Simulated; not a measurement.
# NaH6Rh: a trial structure relaxed

The task: take a trial cell of NaH6Rh to zero force and stress.

Computed with an electronic-structure code (DFT PBE, scalar-relativistic, plane waves, PAW, unless a step's input says otherwise).

1 further run of the same task is left out (it didn't finish).

### Step 1. Starting point

It takes space group Pm-3 (No. 200, cubic). Conventional cell: a = 4.406 Å, b = 4.406 Å, c = 4.406 Å, α = 90.00°, β = 90.00°, γ = 90.00°. Na (site symmetry m-3) is surrounded by 12 H at 2.46 Å. Around H (site symmetry mm2) lie 2 H at 2.20 Å and 2 Na at 2.46 Å and 2 Rh at 2.46 Å. Rh (site symmetry m-3) is surrounded by 12 H at 2.46 Å.

Structure file:

```cif
data_structure
_symmetry_space_group_name_H-M 'P 1'
_symmetry_Int_Tables_number 1
_cell_length_a 4.4056
_cell_length_b 4.4056
_cell_length_c 4.4056
_cell_angle_alpha 90.000
_cell_angle_beta 90.000
_cell_angle_gamma 90.000
_cell_volume 85.51
loop_
_atom_site_label
_atom_site_type_symbol
_atom_site_fract_x
_atom_site_fract_y
_atom_site_fract_z
_atom_site_occupancy
Na1 Na 0.50000 0.50000 0.50000 1
H1 H 0.00000 0.50000 0.74995 1
H2 H 0.50000 0.25005 0.00000 1
H3 H 0.74995 0.00000 0.50000 1
H4 H 0.00000 0.50000 0.25005 1
H5 H 0.50000 0.74995 0.00000 1
H6 H 0.25005 0.00000 0.50000 1
Rh1 Rh 0.00000 0.00000 0.00000 1
```

The cell is invented: species swapped into a database cell of Nb6AlGe (Pm-3, No. 200), with Na on the Al sites, H on the Nb sites and Rh on the Ge sites. Its size is a rough estimate.

### Step 2. A first look at the guess

Input file input.yaml:

```yaml
crystal:
  lattice:
    - [4.40556094, 0.0, 0.0]
    - [0.0, 4.40556094, 0.0]
    - [0.0, 0.0, 4.40556094]
  atoms:
    - { symbol: Na, position: [0.5, 0.5, 0.5] }
    - { symbol: H, position: [0.0, 0.5, 0.74994999] }
    - { symbol: H, position: [0.5, 0.25005001, 0.0] }
    - { symbol: H, position: [0.74994999, 0.0, 0.5] }
    - { symbol: H, position: [0.0, 0.5, 0.25005001] }
    - { symbol: H, position: [0.5, 0.74994999, 0.0] }
    - { symbol: H, position: [0.25005001, 0.0, 0.5] }
    - { symbol: Rh, position: [0.0, 0.0, 0.0] }
basis:
  ecutwfc: 420
kpoints:
  mp_grid: { grid: [4, 4, 4] }
hamiltonian:
  xc: pbe
scf:
  occupations: { method: gaussian, width: 0.1 }
  lower_state_search: "off"
output:
  forces: true
  stress: true
  eigenvalues: true
```

Started as:

```sh
$ dft run input.yaml --threads 1 --pin off --max-ram 2048MiB --backend cpu --events-out ev --progress --plain --runs-dir out
```

What it wrote, shortened:

```text
[...]
SCF converged after 7 iterations
Free energy (F): -7976.260115 eV
[...]
E sigma→0 (E₀):  -7976.246986 eV
Entropy (-TS):   -0.026259 eV (-3.282 meV/atom)
Fermi energy:    2.953763 eV
[...]
--- Forces (eV/Å), atoms counted from 1 ---
  atom   1  Na     0.00000000    -0.00000000    -0.00000000
  atom   2  H      0.00000000     0.00000000     0.73270686
  atom   3  H     -0.00000000    -0.73270686     0.00000000
  atom   4  H      0.73270686     0.00000000     0.00000000
  atom   5  H      0.00000000     0.00000000    -0.73270686
  atom   6  H      0.00000000     0.73270686     0.00000000
  atom   7  H     -0.73270686     0.00000000     0.00000000
  atom   8  Rh    -0.00000000     0.00000000     0.00000000
[...]
--- Stress (GPa, compression-positive) ---
      -18.220298      -0.000000       0.000000
       -0.000000     -18.220298       0.000000
        0.000000       0.000000     -18.220298
  P = ⅓ Tr σ = -18.2203 GPa (-182.203 kbar)
--- Band table (eV; the first three rows and the last of 11) ---
  k-point 0: bands = ["-75.1450", "-48.1847", "-43.0113", "-43.0113", "-43.0113", "-20.1043", "-20.1043", "-20.1043", "-3.8416", "-0.4148", "-0.4148", "1.6163", "1.6163", "1.6163", "3.0128", "3.0128", "3.0128", "3.6221", "3.6221", "8.4264", "9.6802", "9.6802", "9.6802", "12.9346"]
[...]
```

Wall time 1.2 s (1 thread of Arm Neoverse V2, shared host); peak memory 0.3 GiB.

The probe gives pressure -18.2 GPa, largest force 0.73 eV/Å, gap on this mesh none (metal). A guess like this is first relaxed loosely on the coarse mesh.

### Step 3. A loose first relaxation

input.yaml, as its differences from that of step 2:

```diff
@@ -27 +27,6 @@
   eigenvalues: true
+relax:
+  adjacent_minimum: "off"
+  f_tol: 0.04
+  max_steps: 70
+  cell: { stress_tol: 0.4 }
```

Started as:

```sh
$ dft run input.yaml --threads 1 --pin off --max-ram 2048MiB --backend cpu --events-out ev --progress --plain --runs-dir out
```

What it wrote:

```text
Warning: RAYON_NUM_THREADS=1 ignored (pool sized by the plan → 1); use --threads N
Engine: dft, aarch64-unknown-linux-gnu
Pseudopotentials: kind: paw
Pseudopotential: Na, paw, valence charge 9, recommended cutoff 420 eV (normal), Na.paw
Pseudopotential: H, paw, valence charge 1, recommended cutoff 420 eV (normal), H.paw
Pseudopotential: Rh, paw, valence charge 17, recommended cutoff 420 eV (normal), Rh.paw
Functional definition: PBE
  parameter kappa = 0.804
  parameter beta = 0.06672455060314922
  exchange = pbe_x(kappa = kappa, mu = beta*pi^2/3)
  correlation = pbe_c(beta = beta)
Crystal: 8 atoms, lattice volume = 85.507 Å³
Basis set: ecut = 420 eV, 1743 PW (Γ), exchange–correlation on 60×60×60 points (8 copies of the dense FFT grid, shifted against one another)
Bands: 24, of which v1, the nominal top of the filled ones, is band 16 counted from 1 (15 counted from 0)
Symmetry: 24 space group operations
Space group: Pm-3 (ITA 200), of the structure as read, at distance tolerance 4.4e-5 Å
k-points: 11 of 64
Non-local potential: Na, projectors of the file, l = 0: 3, l = 1: 2, l = 2: 1
Non-local potential: H, projectors of the file, l = 0: 2, l = 1: 1
Non-local potential: Rh, projectors of the file, l = 0: 3, l = 1: 2, l = 2: 2, l = 3: 1
PAW form: soft (Blöchl's): semilocal exchange-correlation on the pseudo side does not see the compensation charge
PAW one-centre angular grid: Na, 110 points (default); XC on 64 Gauss nodes
PAW one-centre angular grid: H, 110 points (default); XC on 64 Gauss nodes
PAW one-centre angular grid: Rh, 590 points (default); XC on 64 Gauss nodes
Initial density: superposition of atomic densities (neutral atoms: chi_scale 0, normalization atom), corrected by the library's trained network
Initial wavefunctions: pseudopotential atomic-orbital guess
Functional: x = pbe(κ = 0.804, μ = 0.2195149727645171), c = pbe(β = 0.06672455060314922)
SCF iter   1: F=—  HF=-7976.263745 eV  |F-HF|=—  |Δ(HF+E_count)|=         —  Δρ=1.70e-2  dr2=5.72e-2  ethr=1.77e-3  ⟨swp⟩=5.2  Hψ=1072  notcnv=0  defer=7
preconditioner: auto → Kerker (q_TF=auto, 2.316 Å⁻¹)  [metal: Δε(μ)=0.080 eV  Ē_g=7.195 eV  σ=0.100 eV  W_gap=0.42  n_scr=18 (ndim 8)  ℏωp=16.1 eV  f_vac=0.000  D(μ)=5.49/eV (n_scr^D=56)]
SCF iter   2: F=—  HF=-7976.261221 eV  |F-HF|=—  |Δ(HF+E_count)|=   2.52e-3  Δρ=8.38e-3  dr2=1.49e-2  ethr=1.79e-4  ⟨swp⟩=1.0  Hψ=352  notcnv=0  defer=8
SCF iter   3: F=—  HF=-7976.260108 eV  |F-HF|=—  |Δ(HF+E_count)|=   1.11e-3  Δρ=4.82e-4  dr2=2.12e-4  ethr=4.66e-5  ⟨swp⟩=1.0  Hψ=249  notcnv=0  defer=8
SCF iter   4: F=—  HF=-7976.260146 eV  |F-HF|=—  |Δ(HF+E_count)|=   3.86e-5  Δρ=1.42e-4  dr2=2.23e-5  ethr=6.63e-7  ⟨swp⟩=2.5  Hψ=378  notcnv=0  defer=8
SCF iter   5: F=—  HF=-7976.260116 eV  |F-HF|=—  |Δ(HF+E_count)|=   2.97e-5  Δρ=5.21e-5  dr2=4.55e-6  ethr=6.98e-8  ⟨swp⟩=2.2  Hψ=352  notcnv=0  defer=8
SCF iter   6: F=—  HF=-7976.260116 eV  |F-HF|=—  |Δ(HF+E_count)|=   8.64e-7  Δρ=2.98e-5  dr2=9.45e-7  ethr=1.42e-8  ⟨swp⟩=2.0  Hψ=314  notcnv=0  defer=8
SCF iter   7: F=-7976.260115 eV  HF=-7976.260115 eV  |F-HF|=2.42e-8  |Δ(HF+E_count)|=   3.37e-7  Δρ=1.06e-5  dr2=7.99e-8  ethr=3.13e-10  ⟨swp⟩=7.0  Hψ=1154  notcnv=0
SCF 1 converged in 7 iterations: F = -7976.260115 eV  dr2 = 7.99e-8
relax step   1: F+E_penalty+E_count = -7976.26011519 eV  Δ(F+E_penalty+E_count) = +0.000e0 eV  max|allowed force component| = 7.327e-1 eV/Å  Δτ_max = 0.0000 Å  P = -18.220 GPa  Ω = 85.507 Å³  (7 SCF iters, dr2 threshold 1.00e-7 eV, accepted)
Crystal: 8 atoms, lattice volume = 73.602 Å³
Basis set: ecut = 420 eV, 1419 PW (Γ), exchange–correlation on 60×60×60 points (8 copies of the dense FFT grid, shifted against one another)
Initial density: handed on by an earlier stage of this run
Initial wavefunctions: those handed on with the density
SCF iter   1: F=—  HF=-7978.231258 eV  |F-HF|=—  |Δ(HF+E_count)|=         —  Δρ=4.40e-2  dr2=2.42e0  ethr=3.10e-3  ⟨swp⟩=5.5  Hψ=1029  notcnv=0
preconditioner: auto → Kerker (q_TF=auto, 2.375 Å⁻¹)  [metal: Δε(μ)=0.034 eV  Ē_g=8.015 eV  σ=0.100 eV  W_gap=0.19  n_scr=18 (ndim 8)  ℏωp=17.3 eV  f_vac=0.000  D(μ)=3.43/eV (n_scr^D=26)]
SCF iter   2: F=—  HF=-7978.091095 eV  |F-HF|=—  |Δ(HF+E_count)|=   1.40e-1  Δρ=2.21e-2  dr2=6.14e-1  ethr=3.10e-3  ⟨swp⟩=2.0  Hψ=372  notcnv=0  defer=2
SCF iter   3: F=—  HF=-7978.040355 eV  |F-HF|=—  |Δ(HF+E_count)|=   5.07e-2  Δρ=4.49e-3  dr2=2.45e-2  ethr=1.92e-3  ⟨swp⟩=1.5  Hψ=253  notcnv=0  defer=2
SCF iter   4: F=—  HF=-7978.039571 eV  |F-HF|=—  |Δ(HF+E_count)|=   7.85e-4  Δρ=6.93e-4  dr2=2.45e-4  ethr=7.67e-5  ⟨swp⟩=1.1  Hψ=315  notcnv=0  defer=14
SCF iter   5: F=—  HF=-7978.039679 eV  |F-HF|=—  |Δ(HF+E_count)|=   1.08e-4  Δρ=1.91e-4  dr2=4.15e-5  ethr=7.65e-7  ⟨swp⟩=2.0  Hψ=422  notcnv=0  defer=15
SCF iter   6: F=—  HF=-7978.039672 eV  |F-HF|=—  |Δ(HF+E_count)|=   6.44e-6  Δρ=9.49e-5  dr2=7.41e-6  ethr=1.30e-7  ⟨swp⟩=2.0  Hψ=322  notcnv=0  defer=15
SCF iter   7: F=—  HF=-7978.039669 eV  |F-HF|=—  |Δ(HF+E_count)|=   3.15e-6  Δρ=3.88e-5  dr2=1.54e-6  ethr=2.32e-8  ⟨swp⟩=2.0  Hψ=338  notcnv=0  defer=15
SCF iter   8: F=-7978.039669 eV  HF=-7978.039669 eV  |F-HF|=5.27e-9  |Δ(HF+E_count)|=   3.31e-7  Δρ=7.82e-6  dr2=4.00e-8  ethr=2.50e-9  ⟨swp⟩=8.1  Hψ=1094  notcnv=0
SCF 2 converged in 8 iterations: F = -7978.039669 eV  dr2 = 4.00e-8
relax step   2: F+E_penalty+E_count = -7978.03966863 eV  Δ(F+E_penalty+E_count) = -1.780e0 eV  max|allowed force component| = 1.028e0 eV/Å  Δτ_max = 0.0737 Å  P = -18.549 GPa  Ω = 73.602 Å³  energy of the carried Pulay correction = +1.001e-2 eV  (8 SCF iters, dr2 threshold 8.00e-7 eV, accepted)
Crystal: 8 atoms, lattice volume = 62.793 Å³
Basis set: ecut = 420 eV, 1237 PW (Γ), exchange–correlation on 60×60×60 points (8 copies of the dense FFT grid, shifted against one another)
iter 1 solved again at ethr=2.25e-3 eV; its pass at ethr=3.10e-3 eV (dr2=7.19e-1 eV) is discarded
SCF iter   1: F=—  HF=-7980.091609 eV  |F-HF|=—  |Δ(HF+E_count)|=         —  Δρ=2.80e-2  dr2=7.22e-1  ethr=2.25e-3  ⟨swp⟩=1.1  Hψ=1375  notcnv=0
preconditioner: auto → Kerker (q_TF=auto, 2.438 Å⁻¹)  [metal: Δε(μ)=0.091 eV  Ē_g=9.168 eV  σ=0.100 eV  W_gap=0.47  n_scr=18 (ndim 8)  ℏωp=18.7 eV  f_vac=0.000  D(μ)=1.54/eV (n_scr^D=6)]
SCF iter   2: F=—  HF=-7980.022001 eV  |F-HF|=—  |Δ(HF+E_count)|=   6.96e-2  Δρ=1.30e-2  dr2=1.54e-1  ethr=2.25e-3  ⟨swp⟩=2.0  Hψ=290  notcnv=0
SCF iter   3: F=—  HF=-7980.004431 eV  |F-HF|=—  |Δ(HF+E_count)|=   1.76e-2  Δρ=2.30e-3  dr2=2.87e-3  ethr=4.82e-4  ⟨swp⟩=1.7  Hψ=284  notcnv=0
SCF iter   4: F=—  HF=-7980.004297 eV  |F-HF|=—  |Δ(HF+E_count)|=   1.34e-4  Δρ=9.26e-4  dr2=5.41e-4  ethr=8.98e-6  ⟨swp⟩=2.0  Hψ=497  notcnv=0
SCF iter   5: F=—  HF=-7980.004221 eV  |F-HF|=—  |Δ(HF+E_count)|=   7.62e-5  Δρ=2.14e-4  dr2=4.75e-5  ethr=1.69e-6  ⟨swp⟩=2.0  Hψ=411  notcnv=0
SCF iter   6: F=—  HF=-7980.004215 eV  |F-HF|=—  |Δ(HF+E_count)|=   5.47e-6  Δρ=1.10e-4  dr2=1.63e-5  ethr=1.48e-7  ⟨swp⟩=2.0  Hψ=321  notcnv=0
SCF iter   7: F=—  HF=-7980.004213 eV  |F-HF|=—  |Δ(HF+E_count)|=   2.54e-6  Δρ=3.04e-5  dr2=8.60e-7  ethr=5.08e-8  ⟨swp⟩=1.9  Hψ=342  notcnv=0
SCF iter   8: F=-7980.004212 eV  HF=-7980.004212 eV  |F-HF|=5.21e-8  |Δ(HF+E_count)|=   3.09e-7  Δρ=1.09e-5  dr2=9.81e-8  ethr=2.50e-9  ⟨swp⟩=6.9  Hψ=963  notcnv=0
SCF 3 converged in 8 iterations: F = -7980.004212 eV  dr2 = 9.81e-8
relax step   3: F+E_penalty+E_count = -7980.00421226 eV  Δ(F+E_penalty+E_count) = -1.965e0 eV  max|allowed force component| = 1.040e0 eV/Å  Δτ_max = 0.1350 Å  P = -14.459 GPa  Ω = 62.793 Å³  energy of the carried Pulay correction = +2.050e-2 eV  (8 SCF iters, dr2 threshold 8.00e-7 eV, accepted)
[... 11 lines left out ...]
relax step   4: F+E_penalty+E_count = -7981.43352163 eV  Δ(F+E_penalty+E_count) = -1.429e0 eV  max|allowed force component| = 7.205e-1 eV/Å  Δτ_max = 0.1928 Å  P = +1.235 GPa  Ω = 53.598 Å³  energy of the carried Pulay correction = +3.070e-2 eV  (6 SCF iters, dr2 threshold 8.00e-7 eV, accepted)
[... 10 lines left out ...]
relax step   5: F+E_penalty+E_count = -7981.50293616 eV  Δ(F+E_penalty+E_count) = -6.941e-2 eV  max|allowed force component| = 1.105e0 eV/Å  Δτ_max = 0.1943 Å  P = +18.508 GPa  Ω = 52.131 Å³  energy of the carried Pulay correction = +3.246e-2 eV  (6 SCF iters, dr2 threshold 8.00e-7 eV, accepted)
[... 13 lines left out ...]
relax step   6: F+E_penalty+E_count = -7981.97441833 eV  Δ(F+E_penalty+E_count) = -4.715e-1 eV  max|allowed force component| = 4.533e-1 eV/Å  Δτ_max = 0.0295 Å  P = -1.120 GPa  Ω = 61.769 Å³  energy of the carried Pulay correction = +2.157e-2 eV  (7 SCF iters, dr2 threshold 8.00e-7 eV, accepted)
[... 11 lines left out ...]
relax step   7: F+E_penalty+E_count = -7981.13762026 eV  Δ(F+E_penalty+E_count) = +8.368e-1 eV  max|allowed force component| = 3.904e0 eV/Å  Δτ_max = 0.1584 Å  P = +4.907 GPa  Ω = 72.591 Å³  energy of the carried Pulay correction = +1.093e-2 eV  (7 SCF iters, dr2 threshold 8.00e-7 eV, rejected (line search))
[... 12 lines left out ...]
relax step   8: F+E_penalty+E_count = -7981.99960624 eV  Δ(F+E_penalty+E_count) = -2.519e-2 eV  max|allowed force component| = 3.219e-1 eV/Å  Δτ_max = 0.0137 Å  P = -0.700 GPa  Ω = 62.298 Å³  energy of the carried Pulay correction = +2.102e-2 eV  (9 SCF iters, accepted)
[... 11 lines left out ...]
relax step   9: F+E_penalty+E_count = -7982.01948822 eV  Δ(F+E_penalty+E_count) = -1.988e-2 eV  max|allowed force component| = 8.807e-3 eV/Å  Δτ_max = 0.0256 Å  P = -0.047 GPa  Ω = 63.582 Å³  energy of the carried Pulay correction = +1.968e-2 eV  (6 SCF iters, dr2 threshold 8.00e-7 eV, accepted)
Basis set: ecut = 420 eV, 1237 PW (Γ), exchange–correlation on 54×54×54 points (8 copies of the dense FFT grid, shifted against one another)
Initial wavefunctions: pseudopotential atomic-orbital guess (no wavefunctions were taken with the density)
iter 1 solved again at ethr=2.09e-7 eV; its pass at ethr=3.10e-3 eV (dr2=6.70e-5 eV) is discarded
SCF iter   1: F=—  HF=-7982.004516 eV  |F-HF|=—  |Δ(HF+E_count)|=         —  Δρ=7.90e-4  dr2=5.05e-5  ethr=2.09e-7  ⟨swp⟩=3.0  Hψ=1755  notcnv=0
preconditioner: auto → Resta (q_TF=auto, 2.433 Å⁻¹)  ε∞=4.5  [insulator: Δε(μ)=0.196 eV  Ē_g=9.926 eV  σ=0.100 eV  W_gap=0.81  n_scr=18 (ndim 8)  ℏωp=18.6 eV  f_vac=0.000  D(μ)=1.07/eV (n_scr^D=6)  ε∞_Penn≈4.5]
SCF iter   2: F=—  HF=-7982.004581 eV  |F-HF|=—  |Δ(HF+E_count)|=   6.55e-5  Δρ=4.04e-4  dr2=1.13e-5  ethr=1.58e-7  ⟨swp⟩=2.7  Hψ=436  notcnv=0
SCF iter   3: F=—  HF=-7982.004629 eV  |F-HF|=—  |Δ(HF+E_count)|=   4.80e-5  Δρ=4.01e-5  dr2=1.16e-7  ethr=3.54e-8  ⟨swp⟩=2.0  Hψ=436  notcnv=0
SCF iter   4: F=—  HF=-7982.004633 eV  |F-HF|=—  |Δ(HF+E_count)|=   3.90e-6  Δρ=3.16e-6  dr2=4.51e-9  ethr=3.64e-10  ⟨swp⟩=2.0  Hψ=385  notcnv=0
iter 5 did not close the SCF: its close was put off for the readings that it lacked (scf_convergence_deferred on its scf_iter line)
SCF iter   5: F=-7982.004633 eV  HF=-7982.004633 eV  |F-HF|=1.07e-10  |Δ(HF+E_count)|=   3.04e-9  Δρ=1.02e-6  dr2=3.39e-10  ethr=1.41e-11  ⟨swp⟩=2.0  Hψ=375  notcnv=0
SCF iter   6: F=-7982.004633 eV  HF=-7982.004633 eV  |F-HF|=9.09e-12  |Δ(HF+E_count)|=  2.35e-10  Δρ=1.68e-7  dr2=1.70e-11  ethr=1.06e-12  ⟨swp⟩=2.0  Hψ=823  notcnv=0
SCF 10 converged in 6 iterations: F = -7982.004633 eV  dr2 = 1.70e-11
relax step  10: F+E_penalty+E_count = -7982.00463301 eV  Δ(F+E_penalty+E_count) = +1.486e-2 eV  max|allowed force component| = 2.268e-3 eV/Å  Δτ_max = 0.0000 Å  P = -0.136 GPa  Ω = 63.582 Å³  stress off target by 1.36e-1 GPa  SCF on the basis re-selected at this cell (its energy is not comparable with the rows above)  (6 SCF iters)
basis re-selected at this cell: Δ(F+E_penalty+E_count) = +1.486e-2 eV, ΔP = -0.089 GPa vs the last step (what re-selecting the basis moved, of the pressure what is left beyond the Pulay correction that the steps carried, after the strain that the cell walked since its last selection, with what the two solves' SCF thresholds leave and, on support functions, any second-order correction that the steps lacked; it is no measure of the basis error at this ecutwfc). The dense FFT grid was sized anew with the basis: this SCF ran on 27×27×27 points, the steps before it on 30×30×30, so part of this shift can come from that change (see relax.cell in the input reference). This SCF's stress stands 1.36e-1 GPa from its target on what of the cell is left free (relax.cell.stress_tol is 4.00e-1 GPa) and its largest allowed force component is 2.27e-3 eV/Å (relax.f_tol is 4.00e-2 eV/Å): within both
SCF converged after 6 iterations
Free energy (F): -7982.004633 eV
Harris-Foulkes:  -7982.004633 eV  (|F-HF|=9.09e-12)
Internal energy: -7981.999306 eV  (E = F + TS)
E sigma→0 (E₀):  -7982.001969 eV
Entropy (-TS):   -0.005327 eV (-0.666 meV/atom)
Fermi energy:    8.241187 eV
--- Per-component energies (eV) ---
  E_band       = -532.505718
  E_kinetic    = 777.338142
  E_local      = -3998.045416  (includes V_loc(G=0)·N_el)
  E_nonlocal   = 482.482072
  E_hartree    = 1460.542456
  E_xc         = -313.876945
  E_vxc        = -397.245606  (∫ρ·V_xc dr)
  E_paw        = -3855.201245  (= ΣΔE_a)
  E_vpaw       = -318.114093  (= ΣTr[D̂ρ^β])
  E_aug_tail   = -0.005909  (compensation charges beyond the density's cutoff)
  E_ewald      = -2535.232461
  E_smearing   = -0.005327  (= −TS)
  E_closure    = 0.000000  (closes the sum)
  Σ components = -7982.004633   (vs F -7982.004633, Δ=0.00e0)
--- Forces (eV/Å), atoms counted from 1 ---
  atom   1  Na    -0.00000000    -0.00000000     0.00000000
  atom   2  H     -0.00000000     0.00000000     0.00226807
  atom   3  H     -0.00000000    -0.00226807    -0.00000000
  atom   4  H      0.00226807     0.00000000    -0.00000000
  atom   5  H      0.00000000    -0.00000000    -0.00226807
  atom   6  H      0.00000000     0.00226807     0.00000000
  atom   7  H     -0.00226807    -0.00000000     0.00000000
  atom   8  Rh     0.00000000    -0.00000000     0.00000000
  max |Σ_I F_I| component: 5.59e-19 eV/Å
--- Stress (GPa, compression-positive) ---
       -0.136044       0.000000      -0.000000
        0.000000      -0.136044      -0.000000
       -0.000000      -0.000000      -0.136044
  P = ⅓ Tr σ = -0.1360 GPa (-1.360 kbar)
--- Band table (eV; the first three rows and the last of 11) ---
  k-point 0: bands = ["-70.8880", "-45.8016", "-38.8540", "-38.8540", "-38.8540", "-17.7223", "-17.7223", "-17.7223", "-4.2389", "-1.6168", "-1.6168", "5.2933", "5.2933", "5.2933", "8.5066", "8.5066", "8.5066", "8.7892", "8.7892", "11.6711", "14.8118", "14.8118", "14.8118", "15.7563"]
  k-point 1: bands = ["-70.8879", "-45.8015", "-38.8579", "-38.8538", "-38.8537", "-17.7291", "-17.7219", "-17.7217", "-3.8174", "-1.6230", "-1.5506", "4.7956", "5.0658", "5.3131", "6.3251", "8.6542", "8.8870", "8.8941", "9.6677", "12.2266", "13.7671", "14.0598", "14.8842", "15.4601"]
  k-point 2: bands = ["-70.8879", "-45.8014", "-38.8618", "-38.8537", "-38.8535", "-17.7358", "-17.7214", "-17.7212", "-3.2411", "-1.7734", "-1.4847", "4.4362", "4.8719", "5.3330", "5.3723", "7.7612", "8.8801", "9.2735", "11.3975", "11.5812", "12.2745", "14.6073", "14.7679", "15.3479"]
  k-point 10: bands = ["-70.8875", "-45.8008", "-38.8611", "-38.8611", "-38.8611", "-17.7314", "-17.7314", "-17.7314", "-1.1420", "-1.1420", "-1.1420", "3.5541", "3.5541", "3.5541", "5.2032", "5.2032", "7.6389", "9.9166", "9.9166", "9.9166", "11.3845", "18.2191", "18.2191", "18.2191"]
--- Relaxed structure (9 steps of the walk, 8 accepted, 1 SCFs on fresh bases) ---
  F+E_penalty+E_count = -7982.00463301 eV   max|allowed force component| = 2.268e-3 eV/Å   (the final SCF, on the basis selected at the relaxed cell)
  cell:  # Å, volume = 63.5821 Å³
    - [3.9912754571557305, -2.567906592516312e-34, 1.0271626370065256e-33]
    - [5.1358131850326295e-34, 3.9912754571557305, 0.0]
    - [5.135813185032628e-34, 0.0, 3.9912754571557305]
  atoms:
    - { symbol: Na, position: [0.49999999999999994, 0.49999999999999994, 0.49999999999999994] }
    - { symbol: H, position: [-5.906365271990115e-19, 0.49999999999999994, 0.8874142307463212] }
    - { symbol: H, position: [0.49999999999999994, 0.1125857692536785, 2.91439231858215e-35] }
    - { symbol: H, position: [0.8874142307463212, -4.429773953992627e-19, 0.49999999999999994] }
    - { symbol: H, position: [-5.90636527199011e-19, 0.49999999999999994, 0.11258576925367852] }
    - { symbol: H, position: [0.49999999999999994, 0.8874142307463212, 2.91439231858215e-35] }
    - { symbol: H, position: [0.11258576925367852, -4.429773953992626e-19, 0.49999999999999994] }
    - { symbol: Rh, position: [-5.906365271990106e-19, -4.42977395399257e-19, -2.914392318582153e-35] }
```

It took 13 s on 1 thread of Arm Neoverse V2, shared host; peak memory 0.32 GiB.

The steps of the relaxation:

```csv
step,energy from step 1 (eV/cell),largest force component (eV/Å),pressure (GPa),volume (Å³)
1,0.0000,0.7327,-18.22,85.51
2,-1.7796,1.0282,-18.55,73.60
3,-3.7441,1.0403,-14.46,62.79
4,-5.1734,0.7205,1.24,53.60
5,-5.2428,1.1048,18.51,52.13
6,-5.7143,0.4533,-1.12,61.77
7,-4.8775,3.9036,4.91,72.59
8,-5.7395,0.3219,-0.70,62.30
9,-5.7594,0.0088,-0.05,63.58
10,-5.7445,0.0023,-0.14,63.58
```

Step 1 is the start. Step 10 repeats the geometry before it on a plane-wave basis chosen anew for that cell, so its energy need not be comparable with the rows above. Step 7 was tried and not accepted.

|  | before | after | change |
| --- | --- | --- | --- |
| a (Å) | 4.406 | 3.991 | -9.4 % |
| b (Å) | 4.406 | 3.991 | -9.4 % |
| c (Å) | 4.406 | 3.991 | -9.4 % |
| volume (Å³/atom) | 10.69 | 7.95 | -25.6 % |
| shortest distance (Å) | 2.202 | 0.899 | -59.2 % |
| space group (0.01 Å) | Pm-3 | Pm-3 | same |

Forces and stress were held to the start's 24 operations: a distortion of lower symmetry was not tested.

(Continued in part 2 of 2.)
